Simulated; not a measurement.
**Zr2O: a frozen normal mode**

The task, for Zr2O: trace the energy along mode 13.

Method: DFT PBEsol, scalar-relativistic, plane waves, PAW.

5 further runs of the same task are left out: 3 that didn't finish, 2 set aside as unsound or not needed. Runs told in other sessions of the task aren't counted.

### 1 The starting structure

Symmetry: Pn-3m, No. 224, cubic system. Conventional cell: a = 4.800 Å, b = 4.800 Å, c = 4.800 Å, α = 90.00°, β = 90.00°, γ = 90.00°. Zr (site symmetry -3m) is surrounded by 2 O at 2.08 Å. Around O (site symmetry -43m) lie 4 Zr at 2.08 Å.

Structure file:

```cif
data_structure
_symmetry_space_group_name_H-M 'Pn-3m:1'
_symmetry_Int_Tables_number 224
_cell_length_a 4.8003
_cell_length_b 4.8003
_cell_length_c 4.8003
_cell_angle_alpha 90.000
_cell_angle_beta 90.000
_cell_angle_gamma 90.000
_cell_volume 110.61
loop_
_atom_site_label
_atom_site_type_symbol
_atom_site_symmetry_multiplicity
_atom_site_Wyckoff_symbol
_atom_site_fract_x
_atom_site_fract_y
_atom_site_fract_z
_atom_site_occupancy
Zr1 Zr 4 c 0.25000 0.25000 0.75000 1
O1 O 2 a 0.00000 0.00000 0.00000 1
```

It goes back to an entry of the Materials Project, which need not be the stable form.

It is the result of an earlier relaxation at this level (volume 18.44 Å³/atom; gap on the mesh: none (metal)).

### 2 Zero of energy

Reference values: F = -17640.9885 eV; pressure 0.00 GPa; largest force 0.000 eV/Å; gap on the mesh none (metal). It was computed beforehand with the settings of the runs below.

### 3 The scan: a frozen normal mode

Mode 13 of the phonon run on this cell, counted from the lowest, is frozen in: each atom moves by x times its row below, so x is the largest displacement.

```
atom      ux      uy      uz
 Zr1  -0.051  -0.051   0.047
 Zr2   0.047  -0.051  -0.051
 Zr3  -0.051   0.047  -0.051
 Zr4  -0.148  -0.148  -0.148
  O5   0.577   0.577   0.577
  O6   0.577   0.577   0.577
```

### 4 x = -0.120 Å

The input, input.yaml:

```yaml
crystal:
  lattice:
    - [4.8002881848, 0.0, 0.0]
    - [0.0, 4.8002881848, 0.0]
    - [0.0, 0.0, 4.8002881848]
  atoms:
    - { symbol: Zr, position: [0.2512656447, 0.2512656447, 0.7488215677] }
    - { symbol: Zr, position: [0.7488215677, 0.2512656447, 0.2512656447] }
    - { symbol: Zr, position: [0.2512656447, 0.7488215677, 0.2512656447] }
    - { symbol: Zr, position: [0.7537097217, 0.7537097217, 0.7537097217] }
    - { symbol: O, position: [-0.0144328902, -0.0144328902, -0.0144328902] }
    - { symbol: O, position: [0.4855671098, 0.4855671098, 0.4855671098] }
basis:
  ecutwfc: 420
kpoints:
  mp_grid: { grid: [10, 10, 10] }
hamiltonian:
  xc: pbesol
scf:
  occupations: { method: gaussian, width: 0.15 }
output:
  forces: true
  stress: true
  eigenvalues: true
```

On the command line:

```
$ dft run input.yaml --threads 2 --pin off --max-ram 5120MiB --backend cpu --events-out ev --progress --plain --runs-dir out
```

Log, cut to the lines that bear on the results:

```text
Warning: RAYON_NUM_THREADS=2 ignored (pool sized by the plan → 2); use --threads N
[...]
Pseudopotentials: kind: paw
Pseudopotential: Zr, paw, valence charge 12, recommended cutoff 420 eV (normal), Zr.paw
Pseudopotential: O, paw, valence charge 6, recommended cutoff 420 eV (normal), O.paw
Functional definition: PBEsol
[...]
Crystal: 6 atoms, lattice volume = 110.612 Å³
Basis set: ecut = 420 eV, 2109 PW (Γ), exchange–correlation on 72×72×72 points (8 copies of the dense FFT grid, shifted against one another)
Bands: 36, of which v1, the nominal top of the filled ones, is band 30 counted from 1 (29 counted from 0)
Symmetry: 6 space group operations
Space group: R3m (ITA 160), of the structure as read, at distance tolerance 4.8e-5 Å
k-points: 116 of 1000 (time reversal used)
[...]
SCF iter   1: F=—  HF=-17640.819096 eV  |F-HF|=—  |Δ(HF+E_count)|=         —  Δρ=5.64e-3  dr2=2.16e-2  ethr=1.77e-3  ⟨swp⟩=4.2  Hψ=15959  notcnv=0
[...]
SCF iter   7: F=-17640.815493 eV  HF=-17640.815493 eV  |F-HF|=1.86e-8  |Δ(HF+E_count)|=   1.99e-8  Δρ=5.65e-6  dr2=3.60e-8  ethr=1.67e-10  ⟨swp⟩=5.0  Hψ=14221  notcnv=0
[...]
SCF converged after 7 iterations
Free energy (F): -17640.815493 eV
[...]
E sigma→0 (E₀):  -17640.764077 eV
Entropy (-TS):   -0.102831 eV (-17.138 meV/atom)
Fermi energy:    12.940772 eV
[...]
--- Forces (eV/Å), atoms counted from 1 ---
  atom   1  Zr    -0.31543876    -0.31543876     0.28275206
  atom   2  Zr     0.28275206    -0.31543876    -0.31543876
  atom   3  Zr    -0.31543876     0.28275206    -0.31543876
  atom   4  Zr    -1.07414479    -1.07414479    -1.07414479
  atom   5  O      1.00698827     1.00698827     1.00698827
  atom   6  O      0.41531562     0.41531562     0.41531562
[...]
--- Stress (GPa, compression-positive) ---
        1.072361       0.659838       0.659838
        0.659838       1.072361       0.659838
        0.659838       0.659838       1.072361
  P = ⅓ Tr σ = 1.0724 GPa (10.724 kbar)
--- Band table (eV; the first three rows and the last of 116) ---
[...]
```

It took 14 s on 2 threads of Intel Xeon Platinum 8488C (Sapphire Rapids), shared host; peak memory 0.65 GiB.

### 5 Point x = 0.090 Å

The input, input.yaml:

```yaml
crystal:
  lattice:
    - [4.8002881848, 0.0, 0.0]
    - [0.0, 4.8002881848, 0.0]
    - [0.0, 0.0, 4.8002881848]
  atoms:
    - { symbol: Zr, position: [0.2490507665, 0.2490507665, 0.7508838243] }
    - { symbol: Zr, position: [0.7508838243, 0.2490507665, 0.2490507665] }
    - { symbol: Zr, position: [0.2490507665, 0.7508838243, 0.2490507665] }
    - { symbol: Zr, position: [0.7472177087, 0.7472177087, 0.7472177087] }
    - { symbol: O, position: [0.0108246677, 0.0108246677, 0.0108246677] }
    - { symbol: O, position: [0.5108246677, 0.5108246677, 0.5108246677] }
basis:
  ecutwfc: 420
kpoints:
  mp_grid: { grid: [10, 10, 10] }
hamiltonian:
  xc: pbesol
scf:
  occupations: { method: gaussian, width: 0.15 }
output:
  forces: true
  stress: true
  eigenvalues: true
```

On the command line:

```
$ dft run input.yaml --threads 2 --pin off --max-ram 5120MiB --backend cpu --events-out ev --progress --plain --runs-dir out
```

Log, cut to the lines that bear on the results:

```text
[...]
SCF converged after 7 iterations
Free energy (F): -17640.894046 eV
[...]
E sigma→0 (E₀):  -17640.841950 eV
Entropy (-TS):   -0.104193 eV (-17.365 meV/atom)
Fermi energy:    12.941991 eV
[...]
--- Forces (eV/Å), atoms counted from 1 ---
  atom   1  Zr     0.23500529     0.23500529    -0.21408309
  atom   2  Zr    -0.21408309     0.23500529     0.23500529
  atom   3  Zr     0.23500529    -0.21408309     0.23500529
  atom   4  Zr     0.75134485     0.75134485     0.75134485
  atom   5  O     -0.34051033    -0.34051033    -0.34051033
  atom   6  O     -0.66677628    -0.66677628    -0.66677628
[...]
--- Stress (GPa, compression-positive) ---
        0.598313       0.364168       0.364168
        0.364168       0.598313       0.364168
        0.364168       0.364168       0.598313
  P = ⅓ Tr σ = 0.5983 GPa (5.983 kbar)
--- Band table (eV; the first three rows and the last of 116) ---
[...]
```

Run time: 14 s. Hardware: 2 threads of Intel Xeon Platinum 8488C (Sapphire Rapids), shared host; peak memory 0.65 GiB.

### 6 Point x = -0.060 Å

The input, input.yaml:

```yaml
crystal:
  lattice:
    - [4.8002881848, 0.0, 0.0]
    - [0.0, 4.8002881848, 0.0]
    - [0.0, 0.0, 4.8002881848]
  atoms:
    - { symbol: Zr, position: [0.2506328223, 0.2506328223, 0.7494107838] }
    - { symbol: Zr, position: [0.7494107838, 0.2506328223, 0.2506328223] }
    - { symbol: Zr, position: [0.2506328223, 0.7494107838, 0.2506328223] }
    - { symbol: Zr, position: [0.7518548609, 0.7518548609, 0.7518548609] }
    - { symbol: O, position: [-0.0072164451, -0.0072164451, -0.0072164451] }
    - { symbol: O, position: [0.4927835549, 0.4927835549, 0.4927835549] }
basis:
  ecutwfc: 420
kpoints:
  mp_grid: { grid: [10, 10, 10] }
hamiltonian:
  xc: pbesol
scf:
  occupations: { method: gaussian, width: 0.15 }
output:
  forces: true
  stress: true
  eigenvalues: true
```

On the command line:

```
$ dft run input.yaml --threads 2 --pin off --max-ram 5120MiB --backend cpu --events-out ev --progress --plain --runs-dir out
```

Log, cut to the lines that bear on the results:

```text
[...]
SCF converged after 7 iterations
Free energy (F): -17640.947439 eV
[...]
E sigma→0 (E₀):  -17640.894935 eV
Entropy (-TS):   -0.105007 eV (-17.501 meV/atom)
Fermi energy:    12.942835 eV
[...]
--- Forces (eV/Å), atoms counted from 1 ---
  atom   1  Zr    -0.15591222    -0.15591222     0.14368449
  atom   2  Zr     0.14368449    -0.15591222    -0.15591222
  atom   3  Zr    -0.15591222     0.14368449    -0.15591222
  atom   4  Zr    -0.47530194    -0.47530194    -0.47530194
  atom   5  O      0.39321653     0.39321653     0.39321653
  atom   6  O      0.25023656     0.25023656     0.25023656
[...]
--- Stress (GPa, compression-positive) ---
        0.265957       0.159587       0.159587
        0.159587       0.265957       0.159587
        0.159587       0.159587       0.265957
  P = ⅓ Tr σ = 0.2660 GPa (2.660 kbar)
--- Band table (eV; the first three rows and the last of 116) ---
[...]
```

Wall time 16 s (2 threads of Intel Xeon Platinum 8488C (Sapphire Rapids), shared host); peak memory 0.65 GiB.

### 7 At x = 0.030 Å

The input, input.yaml:

```yaml
crystal:
  lattice:
    - [4.8002881848, 0.0, 0.0]
    - [0.0, 4.8002881848, 0.0]
    - [0.0, 0.0, 4.8002881848]
  atoms:
    - { symbol: Zr, position: [0.2496835888, 0.2496835888, 0.7502946081] }
    - { symbol: Zr, position: [0.7502946081, 0.2496835888, 0.2496835888] }
    - { symbol: Zr, position: [0.2496835888, 0.7502946081, 0.2496835888] }
    - { symbol: Zr, position: [0.7490725696, 0.7490725696, 0.7490725696] }
    - { symbol: O, position: [0.0036082226, 0.0036082226, 0.0036082226] }
    - { symbol: O, position: [0.5036082226, 0.5036082226, 0.5036082226] }
basis:
  ecutwfc: 420
kpoints:
  mp_grid: { grid: [10, 10, 10] }
hamiltonian:
  xc: pbesol
scf:
  occupations: { method: gaussian, width: 0.15 }
output:
  forces: true
  stress: true
  eigenvalues: true
```

On the command line:

```
$ dft run input.yaml --threads 2 --pin off --max-ram 5120MiB --backend cpu --events-out ev --progress --plain --runs-dir out
```

Log, cut to the lines that bear on the results:

```text
Warning: RAYON_NUM_THREADS=2 ignored (pool sized by the plan → 2); use --threads N
[...]
[... 4 set-up lines as earlier in the session ...]
[...]
Crystal: 6 atoms, lattice volume = 110.612 Å³
Basis set: ecut = 420 eV, 2109 PW (Γ), exchange–correlation on 72×72×72 points (8 copies of the dense FFT grid, shifted against one another)
Bands: 36, of which v1, the nominal top of the filled ones, is band 30 counted from 1 (29 counted from 0)
[... 2 set-up lines as earlier in the session ...]
k-points: 116 of 1000 (time reversal used)
[...]
SCF iter   1: F=—  HF=-17640.979899 eV  |F-HF|=—  |Δ(HF+E_count)|=         —  Δρ=4.66e-3  dr2=1.45e-2  ethr=1.77e-3  ⟨swp⟩=4.2  Hψ=15910  notcnv=0
[...]
SCF iter   6: F=-17640.978395 eV  HF=-17640.978395 eV  |F-HF|=1.30e-8  |Δ(HF+E_count)|=   1.66e-7  Δρ=6.92e-6  dr2=5.29e-8  ethr=1.67e-10  ⟨swp⟩=5.7  Hψ=15574  notcnv=0
[...]
SCF converged after 6 iterations
Free energy (F): -17640.978395 eV
[...]
E sigma→0 (E₀):  -17640.925684 eV
Entropy (-TS):   -0.105423 eV (-17.571 meV/atom)
Fermi energy:    12.943326 eV
[...]
--- Forces (eV/Å), atoms counted from 1 ---
  atom   1  Zr     0.07771860     0.07771860    -0.07212106
  atom   2  Zr    -0.07212106     0.07771860     0.07771860
  atom   3  Zr     0.07771860    -0.07212106     0.07771860
  atom   4  Zr     0.23003666     0.23003666     0.23003666
  atom   5  O     -0.13900619    -0.13900619    -0.13900619
  atom   6  O     -0.17435022    -0.17435022    -0.17435022
[...]
--- Stress (GPa, compression-positive) ---
        0.069031       0.039518       0.039518
        0.039518       0.069031       0.039518
        0.039518       0.039518       0.069031
  P = ⅓ Tr σ = 0.0690 GPa (0.690 kbar)
--- Band table (eV; the first three rows and the last of 116) ---
[...]
```

Run time: 14 s. Hardware: 2 threads of Intel Xeon Platinum 8488C (Sapphire Rapids), shared host; peak memory 0.64 GiB.

### 8 A further run, with the input changed

Edit input.yaml of step 7 so:

```diff
@@ -14,2 +14,3 @@
   ecutwfc: 420
+  ecutrho_ratio: 1
 kpoints:
@@ -20,5 +21,6 @@
   occupations: { method: gaussian, width: 0.15 }
+  max_iter: 60
 output:
   forces: true
+  eigenvalues: true
   stress: true
-  eigenvalues: true
```

On the command line:

```
$ dft run input.yaml --threads 2 --pin off --max-ram 5120MiB --backend cpu --events-out ev --progress --plain --runs-dir out
```

Log, cut to the lines that bear on the results:

```text
Warning: basis.ecutrho_ratio = 1 (ecutrho = 420 eV) is below the records' recommended 1680 eV
settings of this run that can trade accuracy for cost: basis.ecutrho_ratio < 4. Do not mix this run's numbers with those of runs without the same settings; the input reference describes each key
Warning: RAYON_NUM_THREADS=2 ignored (pool sized by the plan → 2); use --threads N
[...]
[... 4 set-up lines as earlier in the session ...]
[...]
Crystal: 6 atoms, lattice volume = 110.612 Å³
Basis set: ecut = 420 eV, 2109 PW (Γ), exchange–correlation on 60×60×60 points (8 copies of the dense FFT grid, shifted against one another)
Bands: 36, of which v1, the nominal top of the filled ones, is band 30 counted from 1 (29 counted from 0)
[... 1 set-up line as earlier in the session ...]
[...]
SCF converged after 6 iterations
Free energy (F): -17641.686158 eV
[...]
E sigma→0 (E₀):  -17641.633152 eV
Entropy (-TS):   -0.106013 eV (-17.669 meV/atom)
Fermi energy:    12.968181 eV
[...]
--- Forces (eV/Å), atoms counted from 1 ---
  atom   1  Zr     0.08078588     0.08078588    -0.06519164
  atom   2  Zr    -0.06519164     0.08078588     0.08078588
  atom   3  Zr     0.08078588    -0.06519164     0.08078588
  atom   4  Zr     0.22911707     0.22911707     0.22911707
  atom   5  O     -0.14595348    -0.14595348    -0.14595348
  atom   6  O     -0.17947195    -0.17947195    -0.17947195
[...]
--- Stress (GPa, compression-positive) ---
        2.155899       0.031826       0.031826
        0.031826       2.155899       0.031826
        0.031826       0.031826       2.155899
  P = ⅓ Tr σ = 2.1559 GPa (21.559 kbar)
--- Band table (eV; the first three rows and the last of 116) ---
[...]
settings of this run that can trade accuracy for cost: basis.ecutrho_ratio < 4. Do not mix this run's numbers with those of runs without the same settings; the input reference describes each key
```

It took 12 s on 2 threads of Intel Xeon Platinum 8488C (Sapphire Rapids), shared host; peak memory 0.63 GiB.

### 9 Can this result be trusted?

The run converged and reported no error, with warnings (cutoff below recommended). Its log warns: «basis.ecutrho_ratio = 1 (ecutrho = 420 eV) is below the records' recommended 1680 eV»

Look at the input: basis.ecutrho_ratio is 1. The grid or cutoff for the density and potential is too coarse for the wavefunction basis: a density holds Fourier components up to twice the waves' wavevector.

To undo it: delete basis.ecutrho_ratio (the default then holds).

```tsv
run	ending	energy change	pressure (GPa)	gap (eV)	force (eV/Å)	cycles	time
step 7	converged	0	0.1	0.00	0.40	6	14 s
altered	converged	-118.0 meV/atom	2.2	0.00	0.40	6	12 s
```

Changing the numerical grids moves the energy by -118.0 meV/atom, and the pressure goes from 0.1 to 2.2 GPa. The log warns that the cutoff is under what these potentials recommend, so the shift holds truncation error.

### 10 x = 0.105 Å

The input, input.yaml:

```yaml
crystal:
  lattice:
    - [4.8002881848, 0.0, 0.0]
    - [0.0, 4.8002881848, 0.0]
    - [0.0, 0.0, 4.8002881848]
  atoms:
    - { symbol: Zr, position: [0.2488925609, 0.2488925609, 0.7510311283] }
    - { symbol: Zr, position: [0.7510311283, 0.2488925609, 0.2488925609] }
    - { symbol: Zr, position: [0.2488925609, 0.7510311283, 0.2488925609] }
    - { symbol: Zr, position: [0.7467539935, 0.7467539935, 0.7467539935] }
    - { symbol: O, position: [0.0126287789, 0.0126287789, 0.0126287789] }
    - { symbol: O, position: [0.5126287789, 0.5126287789, 0.5126287789] }
basis:
  ecutwfc: 420
kpoints:
  mp_grid: { grid: [10, 10, 10] }
hamiltonian:
  xc: pbesol
scf:
  occupations: { method: gaussian, width: 0.15 }
output:
  forces: true
  stress: true
  eigenvalues: true
```

On the command line:

```
$ dft run input.yaml --threads 2 --pin off --max-ram 5120MiB --backend cpu --events-out ev --progress --plain --runs-dir out
```

Log, cut to the lines that bear on the results:

```text
[...]
SCF converged after 7 iterations
Free energy (F): -17640.858129 eV
[...]
E sigma→0 (E₀):  -17640.806334 eV
Entropy (-TS):   -0.103590 eV (-17.265 meV/atom)
Fermi energy:    12.941422 eV
[...]
--- Forces (eV/Å), atoms counted from 1 ---
  atom   1  Zr     0.27502165     0.27502165    -0.24865953
  atom   2  Zr    -0.24865953     0.27502165     0.27502165
  atom   3  Zr     0.27502165    -0.24865953     0.27502165
  atom   4  Zr     0.90587806     0.90587806     0.90587806
  atom   5  O     -0.37955273    -0.37955273    -0.37955273
  atom   6  O     -0.82773624    -0.82773624    -0.82773624
[...]
--- Stress (GPa, compression-positive) ---
        0.817107       0.500121       0.500121
        0.500121       0.817107       0.500121
        0.500121       0.500121       0.817107
  P = ⅓ Tr σ = 0.8171 GPa (8.171 kbar)
--- Band table (eV; the first three rows and the last of 116) ---
[...]
```

It took 15 s on 2 threads of Intel Xeon Platinum 8488C (Sapphire Rapids), shared host; peak memory 0.62 GiB.

### 11 A further run, with the input changed

Edit input.yaml of step 10 so:

```diff
@@ -18,7 +18,9 @@
   xc: pbesol
+  hubbard: { sites: [{ species: Zr, l: d, u_eff: 40.0 }] }
 scf:
   occupations: { method: gaussian, width: 0.15 }
+  max_iter: 100
 output:
   forces: true
+  eigenvalues: true
   stress: true
-  eigenvalues: true
```

On the command line:

```
$ dft run input.yaml --threads 2 --pin off --max-ram 5120MiB --backend cpu --events-out ev --progress --plain --runs-dir out
```

Log, cut to the lines that bear on the results:

```text
Warning: RAYON_NUM_THREADS=2 ignored (pool sized by the plan → 2); use --threads N
Zr: projections on atomic orbitals take those of the free atom [Ar 3d10] 4s2 4p6 4d2 5s2, of charge +0.00 (hamiltonian.pseudopotentials.projection_atoms); the dataset's partial waves leave at most 4.4e-6 of an orbital's norm unspanned inside its sphere
O: projections on atomic orbitals take those of the free atom [He] 2s2 2p4, of charge +0.00 (hamiltonian.pseudopotentials.projection_atoms); the dataset's partial waves leave at most 1.9e-8 of an orbital's norm unspanned inside its sphere
[...]
[... 4 set-up lines as earlier in the session ...]
[...]
Crystal: 6 atoms, lattice volume = 110.612 Å³
[...]
SCF iter   9: F=-17542.789437 eV  HF=-17542.789437 eV  |F-HF|=1.98e-8  |Δ(HF+E_count)|=   7.13e-9  Δρ=6.98e-6  dr2=4.09e-8  ethr=1.67e-10  ⟨swp⟩=20.0  Hψ=33087  notcnv=0
[...]
SCF converged after 9 iterations
Free energy (F): -17542.789437 eV
[...]
E sigma→0 (E₀):  -17542.775729 eV
Entropy (-TS):   -0.027415 eV (-4.569 meV/atom)
Fermi energy:    21.051332 eV
[...]
--- Forces (eV/Å), atoms counted from 1 ---
  atom   1  Zr     0.72879093     0.72879093    -0.93959253
  atom   2  Zr    -0.93959253     0.72879093     0.72879093
  atom   3  Zr     0.72879093    -0.93959253     0.72879093
  atom   4  Zr     2.55863595     2.55863595     2.55863595
  atom   5  O     -1.08437609    -1.08437609    -1.08437609
  atom   6  O     -1.99226381    -1.99226381    -1.99226381
[...]
--- Stress (GPa, compression-positive) ---
      153.896835       0.832401       0.832401
        0.832401     153.896835       0.832401
        0.832401       0.832401     153.896835
  P = ⅓ Tr σ = 153.8968 GPa (1538.968 kbar)
--- Band table (eV; the first three rows and the last of 116) ---
[...]
Occupation matrices written to <dir>
```

It took 30 s on 2 threads of Intel Xeon Platinum 8488C (Sapphire Rapids), shared host; peak memory 0.93 GiB.

### 12 Can this result be trusted?

The program finished normally, with warnings (filled band counts differ across k points). It gives a pressure of 154 GPa and a largest force of 4.4 eV/Å, far from the sound run.

Look at the input: hamiltonian.hubbard.sites is [{species: Zr, l: d, u_eff: 40.0}]. A U of this value distorts the shell's occupations and the levels near the Fermi energy.

To undo it: delete hamiltonian.hubbard.sites.

```tsv
run	ending	energy change	pressure (GPa)	gap (eV)	force (eV/Å)	cycles	time
step 10	converged	0	0.8	0.00	1.57	7	15 s
altered	converged	+16.34 eV/atom (Hubbard term changed: no physical gain or loss)	153.9	0.00	4.43	9	30 s
```

Changing the Hubbard U moves the energy by +16.34 eV/atom, and the pressure goes from 0.8 to 153.9 GPa and the largest force goes from 1.57 to 4.43 eV/Å. The U term adds an energy of its own, so the shift says nothing about which run is better. Cost: 9 SCF cycles against 7, 30 s against 15 s.

### 13 Point x = 0.075 Å

The input, input.yaml:

```yaml
crystal:
  lattice:
    - [4.8002881848, 0.0, 0.0]
    - [0.0, 4.8002881848, 0.0]
    - [0.0, 0.0, 4.8002881848]
  atoms:
    - { symbol: Zr, position: [0.2492089721, 0.2492089721, 0.7507365202] }
    - { symbol: Zr, position: [0.7507365202, 0.2492089721, 0.2492089721] }
    - { symbol: Zr, position: [0.2492089721, 0.7507365202, 0.2492089721] }
    - { symbol: Zr, position: [0.7476814239, 0.7476814239, 0.7476814239] }
    - { symbol: O, position: [0.0090205564, 0.0090205564, 0.0090205564] }
    - { symbol: O, position: [0.5090205564, 0.5090205564, 0.5090205564] }
basis:
  ecutwfc: 420
kpoints:
  mp_grid: { grid: [10, 10, 10] }
hamiltonian:
  xc: pbesol
scf:
  occupations: { method: gaussian, width: 0.15 }
output:
  forces: true
  stress: true
  eigenvalues: true
```

On the command line:

```
$ dft run input.yaml --threads 2 --pin off --max-ram 5120MiB --backend cpu --events-out ev --progress --plain --runs-dir out
```

Log, cut to the lines that bear on the results:

```text
[...]
SCF converged after 7 iterations
Free energy (F): -17640.923691 eV
[...]
E sigma→0 (E₀):  -17640.871362 eV
Entropy (-TS):   -0.104659 eV (-17.443 meV/atom)
Fermi energy:    12.942461 eV
[...]
--- Forces (eV/Å), atoms counted from 1 ---
  atom   1  Zr     0.19531728     0.19531728    -0.17906407
  atom   2  Zr    -0.17906407     0.19531728     0.19531728
  atom   3  Zr     0.19531728    -0.17906407     0.19531728
  atom   4  Zr     0.60849203     0.60849203     0.60849203
  atom   5  O     -0.29763609    -0.29763609    -0.29763609
  atom   6  O     -0.52243891    -0.52243891    -0.52243891
[...]
--- Stress (GPa, compression-positive) ---
        0.414851       0.250949       0.250949
        0.250949       0.414851       0.250949
        0.250949       0.250949       0.414851
  P = ⅓ Tr σ = 0.4149 GPa (4.149 kbar)
--- Band table (eV; the first three rows and the last of 116) ---
[...]
```

It took 14 s on 2 threads of Intel Xeon Platinum 8488C (Sapphire Rapids), shared host; peak memory 0.65 GiB.

(Part 1 of 2 ends here.)
